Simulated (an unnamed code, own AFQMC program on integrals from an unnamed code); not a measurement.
# Ga2SiH (doublet): quantum Monte Carlo beside coupled cluster, cc-pVDZ, part 2 of 2

unnamed code, Gaussian basis, and an in-house AFQMC program on its integrals; all values are calculated; cc-pVDZ, frozen cores.

### 9 CCSDT(Q) on UHF

in.yaml reads:

```yaml
crystal:
  periodic: [false, false, false]
  atoms:
    - {symbol: Ga, position_ang: [-0.000002, -0.521534, 2.517171]}
    - {symbol: Si, position_ang: [-0.000013, -0.241379, -0.000032]}
    - {symbol: Ga, position_ang: [-0.000002, -0.521533, -2.517195]}
    - {symbol: H, position_ang: [0.000016, 1.284446, 0.000056]}
basis:
  gaussian: {orbitals: cc-pVDZ}
magnetization: {spin_polarized: true, initial_magnetization: 1}
correlation: {method: ccsdt_q, electrons: outside_noble_gas}
```

The run is started by

```bash
$ dft run in.yaml --threads 1 --pin off --events-out ev --progress --plain --max-ram 1843MiB
```

What it wrote, shortened:

```text
Functional definition: HF
  name "HF"
  cite "Fock, Z. Phys. 61, 126 (1930) doi:10.1007/BF01340294"
  parent pbe
[...]
1531 factors; integrals over basis functions are off by at most 1.9e-7 eV
[...]
mean field -112543.76429296 eV, -4135.9070528629 hartree, gradient 6.1e-6 eV, S^2 0.803602; 27 other end points of the search recorded, 0 dependent functions left out
determinant -112543.76429296 eV, -4135.9070528629 hartree, with singles and doubles -112549.51658992 eV, -4136.1184458773 hartree
determinant -112542.94467999 eV, -4135.8769326419 hartree, with singles and doubles -112548.98257800 eV, -4136.0988213010 hartree
determinant -112542.38754394 eV, -4135.8564582698 hartree, with singles and doubles -112547.81933010 eV, -4136.0560727292 hartree
determinant -112541.95792837 eV, -4135.8406701885 hartree, with singles and doubles -112547.72500789 eV, -4136.0526064521 hartree
[...]
determinant -112540.51664143 eV, -4135.7877038704 hartree, with singles and doubles -112545.75478408 eV, -4135.9802020626 hartree
determinant -112543.76429296 eV, -4135.9070528629 hartree, with singles and doubles -112549.52044203 eV, -4136.1185874397 hartree
determinant -112542.94467999 eV, -4135.8769326419 hartree, with singles and doubles -112548.98257434 eV, -4136.0988211667 hartree
33 core orbitals not correlated: weight in the atoms' cores, before any rotation towards them, 0.999 or more for the frozen orbitals, at most 0.000 for the correlated occupied ones
reference -112543.76429296 eV, -4135.9070528629 hartree; 6, 5 occupied and 38, 39 virtual orbitals, 1531 factors
second order -4.52081397 eV of doubles, -0.00000000 eV of singles
cycle   1  -5.32730516 eV  change   -8.1e-1 eV  update   1.1e-1
[...]
cycle  24  -6.02614658 eV  change    2.4e-7 eV  update   1.3e-6
perturbative correction -0.01826260 eV, -0.0006711381 hartree
Total energy: -112549.80870214 eV, -4136.1291808032 hartree
```

Run time: 2.8 min. Hardware: 1 thread of Intel Xeon Platinum 8375C at 2.90GHz (Ice Lake), shared host; peak memory 0.63 GiB.

From the report: ⟨S²⟩ of the determinant 0.804 (pure doublet: 0.75); correlation -6.0444 eV; T1 0.037; largest double amplitude 0.07.

### 10 CCSD(T) on UHF

Edit in.yaml of step 9 so:

```diff
@@ -8,4 +8,4 @@
 basis:
-  gaussian: {orbitals: cc-pVDZ}
+  gaussian: {orbitals: def2-TZVPP}
 magnetization: {spin_polarized: true, initial_magnetization: 1}
-correlation: {method: ccsdt_q, electrons: outside_noble_gas}
+correlation: {method: ccsd_t, electrons: outside_noble_gas}
```

Launched as before.

What it wrote, shortened:

```text
Functional definition: HF
  name "HF"
  cite "Fock, Z. Phys. 61, 126 (1930) doi:10.1007/BF01340294"
  parent pbe
[...]
973 factors; integrals over basis functions are off by at most 1.0e-3 eV
[...]
mean field -112545.63125878 eV, -4135.9756625915 hartree, gradient 3.5e-6 eV, S^2 0.829458; 27 other end points of the search recorded, 0 dependent functions left out
determinant -112545.63125878 eV, -4135.9756625915 hartree, with singles and doubles -112552.42011367 eV, -4136.2251484068 hartree
determinant -112544.86616304 eV, -4135.9475458416 hartree, with singles and doubles -112551.90911713 eV, -4136.2063696303 hartree
determinant -112544.33928190 eV, -4135.9281833169 hartree, with singles and doubles -112550.69855024 eV, -4136.1618821176 hartree
determinant -112543.87585634 eV, -4135.9111527417 hartree, with singles and doubles -112550.59475855 eV, -4136.1580678436 hartree
[...]
determinant -112542.54758836 eV, -4135.8623397935 hartree, with singles and doubles -112549.20529661 eV, -4136.1070060592 hartree
determinant -112542.44371865 eV, -4135.8585226521 hartree, with singles and doubles -112548.61570171 eV, -4136.0853388459 hartree
determinant -112545.63125878 eV, -4135.9756625915 hartree, with singles and doubles -112552.28216272 eV, -4136.2200788029 hartree
determinant -112544.86616304 eV, -4135.9475458416 hartree, with singles and doubles -112551.76430134 eV, -4136.2010477485 hartree
33 core orbitals not correlated: weight in the atoms' cores, before any rotation towards them, 0.999 or more for the frozen orbitals, at most 0.000 for the correlated occupied ones
reference -112545.63125878 eV, -4135.9756625915 hartree; 6, 5 occupied and 113, 114 virtual orbitals, 973 factors
second order -5.48775587 eV of doubles, -0.00000000 eV of singles
cycle   1  -6.65090421 eV  change   -2.7e-7 eV  update   2.3e-6
perturbative correction -0.33103955 eV, -0.0121654792 hartree
Total energy: -112552.61320254 eV, -4136.2322442922 hartree
```

Wall time 5.4 min (1 thread of Intel Xeon Platinum 8375C at 2.90GHz (Ice Lake), shared host); peak memory 1.3 GiB.

From the report: ⟨S²⟩ of the determinant 0.829 (pure doublet: 0.75); correlation -6.9819 eV; T1 0.039; largest double amplitude 0.05.

### 11 Phaseless AFQMC, CISD trial on UHF

It reads the integrals that the CCSD(T) run on this determinant wrote.

The run is started by

```bash
$ afqmc ham --method phaseless --trial cisd --walkers 60 --populations 1 --least-time 40 --time-step 0.005 --steps-per-block 50 --equilibration-blocks 28 --max-blocks 300 --target-error 0.0004 --factor-cut 1e-05 --start spin_pure --seed 5310 --release-times 0.24,0.51,0.99,1.62,2.4 --release-step 0.03 --release-every 4 --taylor-order 6
```

What it wrote:

```text
orbitals 44  electrons 6 5  factors 348 of 876
reference energy -4135.90705021 Eh
CCSD correlation -0.21153445 Eh in 16 cycles, weight of the determinant in the CISD state 0.8035
energy of the start -4136.115519 Eh
 block  time / (1/Eh)  mean weight  energy / Eh
     1     0.250  1.0000  -4136.112042
     2     0.500  0.9991  -4136.112936
     3     0.750  1.0014  -4136.115108
     4     1.000  1.0009  -4136.115948
     5     1.250  1.0009  -4136.118930
     6     1.500  1.0010  -4136.120236
     7     1.750  0.9995  -4136.122083
     8     2.000  0.9985  -4136.123238
     9     2.250  0.9998  -4136.125957
    10     2.500  1.0011  -4136.127737
    17     4.250  1.0014  -4136.128951
    25     6.250  1.0007  -4136.123386
    33     8.250  0.9998  -4136.129779
    41    10.250  1.0013  -4136.138204
    49    12.250  0.9994  -4136.135131
    57    14.250  0.9995  -4136.131405
    65    16.250  0.9984  -4136.138862
    73    18.250  0.9991  -4136.125646
    81    20.250  0.9997  -4136.125578
    89    22.250  0.9997  -4136.129514
    97    24.250  0.9999  -4136.121054
   105    26.250  1.0010  -4136.125469
   113    28.250  0.9999  -4136.131361
   121    30.250  1.0004  -4136.131639
   129    32.250  1.0005  -4136.138545
   137    34.250  1.0010  -4136.129574
   145    36.250  1.0004  -4136.128917
   153    38.250  1.0009  -4136.134694
   161    40.250  1.0010  -4136.131014
   169    42.250  1.0000  -4136.123033
   177    44.250  1.0015  -4136.120006
   185    46.250  0.9972  -4136.124217
   193    48.250  1.0013  -4136.130948
   201    50.250  1.0004  -4136.128963
   209    52.250  1.0014  -4136.127159
   217    54.250  0.9996  -4136.129023
   225    56.250  1.0038  -4136.129317
   233    58.250  1.0002  -4136.126283
   241    60.250  1.0011  -4136.130017
   249    62.250  0.9985  -4136.115823
   257    64.250  1.0007  -4136.123544
   265    66.250  1.0004  -4136.121361
   273    68.250  1.0000  -4136.125204
   281    70.250  0.9984  -4136.125399
   289    72.250  0.9981  -4136.134981
   297    74.250  0.9994  -4136.130718
   305    76.250  1.0000  -4136.127484
   313    78.250  0.9998  -4136.137790
   321    80.250  1.0003  -4136.135248
blocks merged  error / Eh  count
     1  0.000317  300
     2  0.000422  150
     4  0.000553  75
     8  0.000710  37
    16  0.000901  18
    32  0.001175  9
released: time / (1/Eh)  energy / Eh  error  mean overlap
  0.24  -4136.128383  0.000597  0.9996
  0.51  -4136.128744  0.000526  0.9928
  0.99  -4136.128710  0.000455  0.9938
  1.62  -4136.130389  0.000523  0.9669
  2.40  -4136.129319  0.000755  0.9616
energy -4136.128285 +/- 0.000901 Eh
```

Hardware: 1 thread of Intel Xeon Platinum 8375C at 2.90GHz (Ice Lake), shared host.

Energy -112549.7843 ± 0.0245 eV. The run doesn't count as converged. Caveats: constraint bias not in the error; error not settled; error above the target. The error still grows with block length (0.0193 to 0.0320 eV), so the bar may be too small.

### 12 Free-projection AFQMC, CISD trial on UHF

It reads the integrals that the CCSD(T) run on this determinant wrote.

The run is started by

```bash
$ afqmc ham --method free --trial cisd --walkers 60 --time-step 0.03 --max-blocks 80 --target-error 0.0004 --factor-cut 1e-05 --seed 8441 --times 0,0.21,0.42,0.81,1.2,1.8,2.4,3 --taylor-order 8
```

What it wrote:

```text
orbitals 44  electrons 6 5  factors 348 of 876
reference energy -4135.90705021 Eh
CCSD correlation -0.21153445 Eh in 16 cycles, weight of the determinant in the CISD state 0.8035
repeat  energy at the last time / Eh  error
    10  -4136.127004  0.000971
    20  -4136.127531  0.000842
    30  -4136.128381  0.000663
    40  -4136.128247  0.000592
    50  -4136.128489  0.000522
    60  -4136.128700  0.000457
    70  -4136.128672  0.000488
    80  -4136.128853  0.000477
time / (1/Eh)  energy / Eh  error  mean overlap
  0.00  -4136.119095  0.000188  1.2486
  0.21  -4136.121677  0.000211  1.2565
  0.42  -4136.123408  0.000213  1.2585
  0.81  -4136.125826  0.000273  1.2503
  1.20  -4136.127001  0.000294  1.2587
  1.80  -4136.127676  0.000348  1.2693
  2.40  -4136.127873  0.000356  1.2922
  3.00  -4136.128853  0.000477  1.2790
energy -4136.128853 +/- 0.000477 Eh
```

Hardware: 1 thread of Intel Xeon Platinum 8375C at 2.90GHz (Ice Lake), shared host.

Energy -112549.7998 ± 0.0130 eV. Caveats: remainder of the start not in the error.

### 13 AFQMC on the ladder

On the UHF determinant, counted from CCSDT(Q) (a yardstick, not exact):

```tsv
level	energy (eV)	from CCSDT(Q) (kJ/mol)	statistical error (kJ/mol)
HF	-112543.7642	+583.2	
MP2	-112548.2850	+147.0	
CCSD	-112549.5204	+27.8	
CCSD(T)	-112549.7423	+6.4	
CCSDT(Q)	-112549.8087	0.0	
Free-projection AFQMC, CISD trial, step 0.03, 60 walkers	-112549.7998	+0.9	1.3
```

The functionals' totals stand on their own zeros and serve differences with other points: PBE -112626.937 eV; r2SCAN -112645.008 eV; PBE0 -112629.606 eV; B3LYP -112650.078 eV; wB97M-V -112640.382 eV; B2PLYP -112620.511 eV.

### 14 Results

The summary covers parts 1 to 2.

| quantity | value |
| --- | --- |
| CCSD(T) on UHF from CCSDT(Q) | +6.4 kJ/mol |
| Free-projection AFQMC, CISD trial on UHF from CCSDT(Q) | +0.9 ± 1.3 kJ/mol |

Free projection has no constraint; at the last time it gives +0.9 ± 1.3 kJ/mol, and from a start that isn't spin pure other spins can mix in. Error bars are statistical and leave out the constraint, the time step and what remains of the start.
